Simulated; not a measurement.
Program: an electronic-structure code.

input.yaml

```yaml
crystal:
  lattice:
    - [9.149962, 0.0, 0.0]
    - [4.574981, 7.924099, 0.0]
    - [0.0, 0.0, 17.66932]
  atoms:
    - { symbol: In, position: [0.0, 0.0, 0.0565953] }
    - { symbol: Sb, position: [0.17898173, 0.15206061, 0.07347528] }
    - { symbol: In, position: [-2.0e-08, 0.50000002, 0.0565953] }
    - { symbol: Sb, position: [0.16840331, 0.66931715, 0.08557854] }
    - { symbol: In, position: [0.49999998, 0.0, 0.0565953] }
    - { symbol: Sb, position: [0.67223662, 0.16071921, 0.08618825] }
    - { symbol: In, position: [0.49999997, 0.50000002, 0.0565953] }
    - { symbol: Sb, position: [0.64425962, 0.67395465, 0.09967521] }
    - { symbol: In, position: [0.70882755, 0.62164711, 0.26125961] }
    - { symbol: Sb, position: [0.87354016, 0.77987893, 0.30451428] }
    - { symbol: In, position: [0.72275921, 0.1053194, 0.26167853] }
    - { symbol: Sb, position: [0.88616092, 0.30090046, 0.30614597] }
    - { symbol: In, position: [0.21260098, 0.64065493, 0.25268873] }
    - { symbol: Sb, position: [0.38619567, 0.77768535, 0.29790205] }
    - { symbol: In, position: [0.23484002, 0.12685928, 0.25196333] }
    - { symbol: Sb, position: [0.40388989, 0.29757184, 0.31568626] }
basis:
  ecutwfc: 420.0
kpoints:
  mp_grid: { grid: [2, 2, 1] }
hamiltonian:
  xc: lda
  pseudopotentials: { kind: paw, paw: { folder: soft_1 } }
scf:
  occupations: { method: fermi_dirac, width: 0.1 }
  lower_state_search: "off"
  max_iter: 70
md:
  timestep: 4.5
  n_steps: 25
  ensemble: nvt_langevin
  initial_velocities: maxwell_boltzmann
  seed: 862006
  friction: 0.01
  constraints: [{ sites: [0, 2, 4, 6] }]
```

Run as:

```bash
$ dft run input.yaml --threads 4 --pin off --max-ram 10240MiB --backend cpu --events-out ev --progress --plain --runs-dir out
```

Q: Does this input run?

A: The program refused the input.

```
Error: invalid value for `md.temperature`: is required — the nvt_* ensembles, npt_langevin and the maxwell_boltzmann velocity draw need a target temperature in K
```

Run time: the LDA dynamics run behind this (16 atoms in its input) lasted 0.03 s of wall time on 4 threads of Arm Neoverse V1. The host was shared with other jobs. The program was a development build.
